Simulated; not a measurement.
# LaGdBr2O2 (P4mm): F as an interstitial

Aim: put F as an interstitial into a supercell of LaGdBr2O2 (P4mm) with 24 atoms, relax the atoms and find what it costs and how the neighbours respond.

All numbers below are computed with an electronic-structure code (DFT r²SCAN, scalar-relativistic, plane waves, PAW).

3 further runs of the same task are left out: 3 set aside as unsound or not needed. Runs told in other sessions of the task aren't counted.

### 1 The starting structure

The cell holds 25 atoms (Br8FGd4La4O8): a = 7.990 Å, b = 7.990 Å, c = 8.279 Å, α = 90.00°, β = 90.00°, γ = 90.00°.

As a file:

```
CELL_PARAMETERS angstrom
7.99024 0.00000 0.00000
0.00000 7.99024 0.00000
0.00000 0.00000 8.27904
ATOMIC_POSITIONS crystal
Br 0.24841 0.26059 0.65997
Br 0.25000 0.75000 0.65866
Br 0.74962 0.25304 0.65053
Br 0.75000 0.75000 0.65866
Br 0.50000 0.50000 0.33585
Br 0.50000 0.00000 0.33585
Br 0.00000 0.50000 0.33585
Br 0.99929 0.99083 0.33297
Gd 0.25000 0.25000 0.14063
Gd 0.25000 0.75000 0.14063
Gd 0.75000 0.25000 0.14063
Gd 0.75000 0.75000 0.14063
La 0.00278 0.99576 0.85988
La 0.00000 0.50000 0.85295
La 0.50000 0.00000 0.85295
La 0.50000 0.50000 0.85295
O 0.25000 0.00000 0.00595
O 0.25000 0.50000 0.00595
O 0.75000 0.00000 0.00595
O 0.75000 0.50000 0.00595
O 0.00000 0.25000 0.00595
O 0.00000 0.75000 0.00595
O 0.50000 0.25000 0.00595
O 0.50000 0.75000 0.00595
F 0.00745 0.12620 0.57757
```

The host was relaxed before at r²SCAN: a = 3.995 Å, b = 3.995 Å, c = 8.279 Å, α = 90.00°, β = 90.00°, γ = 90.00° (conventional cell), 22.024 Å³/atom.

Places, in fractions of the supercell: F as an interstitial at (0.000, 0.125, 0.583). Its neighbours start displaced at random, with a spread of 0.05 Å in each coordinate.

### 2 Band edges of the host over the zone

input.yaml

```yaml
crystal:
  lattice:
    - [3.9951197628, 0.0, 0.0]
    - [0.0, 3.9951197628, 0.0]
    - [0.0, 0.0, 8.2790361628]
  atoms:
    - { symbol: Br, position: [0.5, 0.5, 0.6586555704] }
    - { symbol: Br, position: [0.0, 0.0, 0.3358528235] }
    - { symbol: Gd, position: [0.5, 0.5, 0.1406319759], spin: 7.55 }
    - { symbol: La, position: [0.0, 0.0, 0.8529543134] }
    - { symbol: O, position: [0.5, 0.0, 0.0059531584] }
    - { symbol: O, position: [0.0, 0.5, 0.0059531584] }
basis:
  ecutwfc: 500
  xc_grid: 3
kpoints:
  mp_grid: { grid: [6, 6, 4] }
  band_path: { path: [VBM, CBM], npoints: 2 }
hamiltonian:
  xc: r2scan
scf:
  occupations: { method: gaussian, width: 0.02 }
  lower_state_search: "off"
output:
  forces: true
  stress: true
  eigenvalues: true
  populations: true
  hubbard: { sites: [{ species: Gd, l: f }] }
magnetization:
  spin_polarized: true
checkpoint:
  read: start.run
  write: ck
  compress: false
  write_wavefunctions: false
  write_every: 100000
```

The run starts from a saved state of the same cell, the folder start.run.

Launch:

```sh
$ dft run input.yaml --threads 8 --pin off --max-ram 14336MiB --backend cpu --events-out ev --progress --plain --runs-dir out
```

The log of the run:

```text
Warning: checkpoint.read: basis.xc_grid differs: saved 4, current 3 (points along each axis for each point of the dense box; where the key is left out runs that use forces, runs that use the stress, dielectric runs by a finite field, finite-displacement phonons, runs of phonons.displacement_patterns under a GGA or a meta-GGA, phonons by method: dfpt, dielectric runs by the response, runs on support functions, runs on PAW files under a meta-GGA or a hybrid on one, runs at kind: all_electron or under a hybrid on a GGA, runs under a text's formulas of a gradient, and runs on PAW files that evaluate rPW86 or Becke's exchange or LYP's correlation can take a finer level, which can go by the root key accuracy; a number is taken as typed: the saved number, typed, holds this deck to the state's level, where the deck is accepted there); the SCF iterates at this deck's level from the saved density; a trajectory continued from that state goes on on another energy surface; basis.xc_grid: 4, typed and accepted, keeps it on the saved one
Warning: checkpoint.read: spin seed differs: saved eaad15e266e2…, current cf32d5661f3a…; the loaded state replaces the seed-built initial guess (but the starting_ns of a DFT+U solve that opens without the state's occupation matrices), so the run may converge into the producing seed's basin, or, where the symmetry group that follows from this deck's starting moments and starting_ns does not hold the saved magnetisation, lose that magnetisation at its first build. Where atoms have moved since the state was saved, this difference can also decide whether moments are moved with them. A self-consistent run of this deck without the state starts from its starting moments and, under a DFT+U term, its starting_ns
Warning: RAYON_NUM_THREADS=8 ignored (pool sized by the plan → 8); use --threads N
Gd: projections on atomic orbitals take those of the free atom [Kr 4d10] 4f7 5s2 5p6 5d1 6s2, of charge +0.00 (hamiltonian.pseudopotentials.projection_atoms); the dataset's partial waves leave at most 2.5e-4 of an orbital's norm unspanned inside its sphere
La: projections on atomic orbitals take those of the free atom [Kr 4d10] 4f0 5s2 5p6 5d1 6s2, of charge +0.00 (hamiltonian.pseudopotentials.projection_atoms); the dataset's partial waves leave at most 1.9e-5 of an orbital's norm unspanned inside its sphere
Engine: dft, aarch64-unknown-linux-gnu
Pseudopotentials: kind: paw
Pseudopotential: Br, paw, valence charge 7, recommended cutoff 500 eV (meta_gga), Br.paw
Pseudopotential: Gd, paw, valence charge 18, recommended cutoff 500 eV (meta_gga), Gd.paw
Pseudopotential: La, paw, valence charge 11, recommended cutoff 500 eV (meta_gga), La.paw
Pseudopotential: O, paw, valence charge 6, recommended cutoff 500 eV (meta_gga), O.paw
Functional definition: r2SCAN
  parameter k0 = 0.174
  parameter k1 = 0.065
  parameter a1 = 4.9479
  exchange = r2scan_x(k0 = k0, k1 = k1, a1 = a1)
  correlation = r2scan_c
Crystal: 6 atoms, lattice volume = 132.142 Å³
Basis set: ecut = 500 eV, 3359 PW (Γ), exchange–correlation on 90×90×192 points (27 copies of the dense FFT grid, shifted against one another)
Bands: 38, of which v1, the nominal top of the filled ones, is band 28 counted from 1 (27 counted from 0)
Symmetry: 8 space group operations
Space group: P4mm (ITA 99), of the structure as read, at distance tolerance 5.1e-5 Å
Magnetic group: BNS 99.163 (UNI 823), of the structure as read, at distance tolerance 5.1e-5 Å
k-points: 30 of 144 (time reversal used)
Non-local potential: Br, projectors of the file, l = 0: 2, l = 1: 2, l = 2: 2
Non-local potential: Gd, projectors of the file, l = 0: 3, l = 1: 2, l = 2: 2, l = 3: 3
Non-local potential: La, projectors of the file, l = 0: 3, l = 1: 2, l = 2: 2, l = 3: 3
Non-local potential: O, projectors of the file, l = 0: 2, l = 1: 2, l = 2: 1
PAW form: soft (Blöchl's): semilocal exchange-correlation on the pseudo side does not see the compensation charge
PAW frozen core: Br, regenerated for the run's functional (the file was generated under x = pbe(κ = 0.804, μ = 0.2195149727645171), c = pbe(β = 0.06672455060314922))
PAW frozen core: Gd, regenerated for the run's functional (the file was generated under x = pbe(κ = 0.804, μ = 0.2195149727645171), c = pbe(β = 0.06672455060314922))
PAW frozen core: La, regenerated for the run's functional (the file was generated under x = pbe(κ = 0.804, μ = 0.2195149727645171), c = pbe(β = 0.06672455060314922))
PAW frozen core: O, regenerated for the run's functional (the file was generated under x = pbe(κ = 0.804, μ = 0.2195149727645171), c = pbe(β = 0.06672455060314922))
PAW one-centre angular grid: Br, 302 points (default); XC on 160 Gauss nodes
PAW one-centre angular grid: Gd, 2702 points (default); XC on 224 Gauss nodes
PAW one-centre angular grid: La, 974 points (default); XC on 160 Gauss nodes
PAW one-centre angular grid: O, 302 points (default); XC on 160 Gauss nodes
Initial density: read from a saved state, or passed on in memory by an earlier SCF of this step, an earlier step, the calling program or the single point that the run made first
Starting moments: Σ|m| = 7.55 μB on 1 of 6 sites; this step starts from the density that it was given
Initial wavefunctions: pseudopotential atomic-orbital guess
Functional: x = r2scan, c = r2scan; τ floored in thin density (d = 2e-4 eV/Å³)
iter 1 solved again at ethr=1.50e-7 eV; its pass at ethr=3.10e-3 eV (dr2=8.24e-5 eV) is discarded
SCF iter   1: F=-22347.908823 eV  HF=-22347.908823 eV  |F-HF|=4.37e-10  |Δ(HF+E_count)|=         —  Δρ=5.30e-7 (↑5.30e-7 ↓3.12e-7)  dr2=8.18e-10  dr2_τ=5.05e-11  dr2_m=6.79e-11  M=7.000 μB ∫|m|=7.083 μB  β_m=1.20  ethr=1.50e-7  ⟨swp⟩=5.2  Hψ=19457  notcnv=0
eigensolver tolerance schedule: the retry pair's looser diagonalisation over-reported the residual by 100840.36 of it (diagonalisation noise at an unbounded share of the residual, at the tolerance the schedule requests for it); recorded, not acted on — ethr = c·dr2/N_el stays at c = 1.0e-1
preconditioner: auto → Resta (q_TF=auto, 2.357 Å⁻¹)  ε∞=4.3  [insulator: Δε(μ)=4.115 eV  Ē_g=12.623 eV  σ=0.020 eV  W_gap=1.00  n_scr=38 (ndim 8)  ℏωp=23.1 eV  f_vac=0.025  D(μ)=0.00/eV (n_scr^D=0)  ε∞_Penn≈4.3]
spin=Collinear: Resta preconditioning applied to the charge; magnetization (m = ρ↑ − ρ↓) channel mixes plain (no charge-response kernel on spin).
SCF iter   2: F=-22347.908823 eV  HF=-22347.908823 eV  |F-HF|=7.28e-11  |Δ(HF+E_count)|=   2.93e-8  Δρ=3.29e-7 (↑3.29e-7 ↓2.08e-7)  dr2=1.52e-10  dr2_τ=5.34e-11  dr2_m=5.38e-11  M=7.000 μB ∫|m|=7.083 μB  ethr=1.49e-12  ⟨swp⟩=8.1  Hψ=11007  notcnv=0
SCF 1 converged in 2 iterations: F = -22347.908823 eV  dr2 = 1.52e-10
NSCF: frozen V_eff on 40 k-points
NSCF: frozen V_eff on 40 k-points
NSCF: frozen V_eff on 16 k-points
NSCF: frozen V_eff on 5 k-points
NSCF: frozen V_eff on 5 k-points
NSCF: frozen V_eff on 5 k-points
NSCF: frozen V_eff on 5 k-points
NSCF: frozen V_eff on 3 k-points
this state was not tested for a lower state beside it, because the mixer in use, unlike msr1, does not test its closes by its own steps (another_mixer; see scf.mixing.algorithm and scf.lower_state_search)
SCF converged after 2 iterations
Magnetization: 7.0000 μB (31.0000 up, 24.0000 down)
Absolute magnetization: 7.0839 μB (∫|ρ↑−ρ↓|, with the PAW one-centre terms)
Spin contamination: 0.0118 ħ² per cell (⟨S²⟩ above its minimum at these occupations)
Per-site moments (μB) at R_I (Å): [(0.00045029863438789624, 1.3409806706898177), (-0.011255066648145228, 1.3425417024463413), (6.859634886098481, 0.9436693327415754), (0.00040912862264710486, 0.9756938482369489), (-0.009262726584231298, 0.9436693327415754), (-0.009262726584231884, 0.9436693327415754)]
Free energy (F): -22347.908823 eV
Harris-Foulkes:  -22347.908823 eV  (|F-HF|=7.28e-11)
Internal energy: -22347.908823 eV  (E = F + TS)
E sigma→0 (E₀):  -22347.908823 eV
Fermi energy:    8.753452 eV
--- Per-component energies (eV) ---
  E_band       = -164.700763
  E_kinetic    = 1218.109185
  E_local      = -5575.293008  (includes V_loc(G=0)·N_el)
  E_nonlocal   = 615.731962
  E_hartree    = 2335.986955
  E_xc         = -1010.334828
  E_vxc        = -889.018461  (∫ρ·V_xc dr)
  E_paw        = -16767.263782  (= ΣΔE_a)
  E_vpaw       = -254.578564  (= ΣTr[D̂ρ^β])
  E_aug_tail   = 0.002053  (compensation charges beyond the density's cutoff)
  E_vtau       = 48.372435  (kinetic-family band-sum trace: ∫τ·v_τ [+ j·A + Jᵃ·Aᵃ] dr)
  E_ewald      = -3164.874929
  E_core_change = 0.027568  (= ΣΔE_core)
  E_smearing   = -0.000000  (= −TS)
  E_closure    = -0.000000  (closes the sum)
  Σ components = -22347.908823   (vs F -22347.908823, Δ=0.00e0)
--- Forces (eV/Å), atoms counted from 1 ---
  atom   1  Br     0.00000000     0.00000000     0.00008459
  atom   2  Br    -0.00000000     0.00000000     0.00021044
  atom   3  Gd    -0.00000000     0.00000000     0.00038191
  atom   4  La    -0.00000000     0.00000000    -0.00073354
  atom   5  O      0.00000000     0.00000000     0.00000722
  atom   6  O     -0.00000000     0.00000000     0.00000722
  max |Σ_I F_I| component: 4.21e-5 eV/Å
--- Stress (GPa, compression-positive) ---
        0.001787       0.000000       0.000000
        0.000000       0.001787       0.000000
        0.000000       0.000000       0.000883
  P = ⅓ Tr σ = 0.0015 GPa (0.015 kbar)
--- Band table (eV; the first three rows and the last of 60) ---
  k-point 0 ↑: bands = ["-37.7606", "-24.2951", "-14.9148", "-14.4428", "-14.4428", "-10.8578", "-10.2902", "-7.5495", "-7.5495", "-7.5367", "-6.7806", "-6.1300", "3.3272", "3.7226", "3.7226", "3.7764", "3.8017", "3.8017", "3.8928", "3.8966", "4.1020", "4.1020", "4.1989", "4.6748", "5.4291", "5.4291", "5.7656", "5.7656", "6.6032", "6.6032", "6.6959", "11.0861", "11.3533", "11.9346", "12.1928", "12.1928", "12.2030", "12.3756"]
  k-point 1 ↑: bands = ["-37.7606", "-24.2951", "-14.9147", "-14.4428", "-14.4428", "-10.8594", "-10.2902", "-7.5495", "-7.5495", "-7.5145", "-6.8154", "-6.1149", "3.2042", "3.7231", "3.7231", "3.7764", "3.7989", "3.7989", "3.8703", "3.8928", "4.1087", "4.1087", "4.1984", "5.0245", "5.3308", "5.3308", "5.9392", "5.9392", "6.4325", "6.5189", "6.5189", "11.1092", "11.5144", "11.9335", "12.1947", "12.1947", "12.2018", "12.3769"]
  k-point 2 ↑: bands = ["-37.7606", "-24.2951", "-14.9146", "-14.4428", "-14.4428", "-10.8610", "-10.2902", "-7.5495", "-7.5495", "-7.4905", "-6.8510", "-6.1009", "3.1028", "3.7237", "3.7237", "3.7764", "3.7961", "3.7961", "3.8586", "3.8928", "4.1155", "4.1155", "4.1979", "5.2660", "5.2660", "5.5331", "5.9779", "6.1420", "6.1420", "6.3719", "6.3719", "11.1329", "11.7056", "11.9323", "12.1966", "12.1966", "12.2001", "12.3781"]
  k-point 29 ↓: bands = ["-34.0996", "-24.1724", "-13.2280", "-13.2280", "-12.1350", "-10.0811", "-10.0811", "-7.7568", "-6.8797", "-6.6011", "-6.4035", "-6.4035", "3.4318", "3.9932", "4.3053", "4.3053", "4.9107", "4.9107", "5.4016", "5.6257", "5.6475", "5.7776", "5.7776", "6.1620", "10.9187", "10.9968", "10.9968", "11.0954", "11.0954", "11.1114", "11.2711", "12.0935", "12.1806", "12.1806", "12.2430", "12.2430", "12.3399", "12.5473"]
--- Löwdin populations: 6 sites ---
  site symbol       q [e]    m [muB]
     0     Br      7.2460     0.0003
     1     Br      7.3248    -0.0097
     2     Gd     16.9738     7.0083
     3     La     10.1537     0.0008
     4      O      6.5912    -0.0026
     5      O      6.5912    -0.0026
  spilling = 0.002168 (of n_electrons = 55.000000)
--- Occupation matrices: 1 shell (Löwdin-built; ε = 2.00e-2, provisional) ---
  Gd2 f_4F: site group C4v (4mm)
  Gd2 f_4F up     Tr n = 6.9944  λ = 0.998 0.999 0.999 0.999 1.000 1.000 1.000  [7× z3 0.14 E(0.57)]
  Gd2 f_4F dn     Tr n = 0.0955  λ = 0.007 0.007 0.012 0.013 0.017 0.017 0.024  [7× z3 0.14 E(0.57)]
  Tr n, λ and their labels are of the run-group-symmetrised matrices; stabiliser: 8 of 16 elements of G0×{1,Θ} (closed), max defect 2.7e-15 at τ = 4.2e-3
```

Run time: 22 s. Hardware: 8 threads of Arm Neoverse V1, shared host; peak memory 0.99 GiB.

Result: volume 22.024 Å³/atom, pressure 0.00 GPa, mesh gap 4.12 eV, spin moments in the atoms' spheres Gd 6.86 μB.

The search over the zone gives a gap of 4.12 eV.

[end of part 1 of 3]
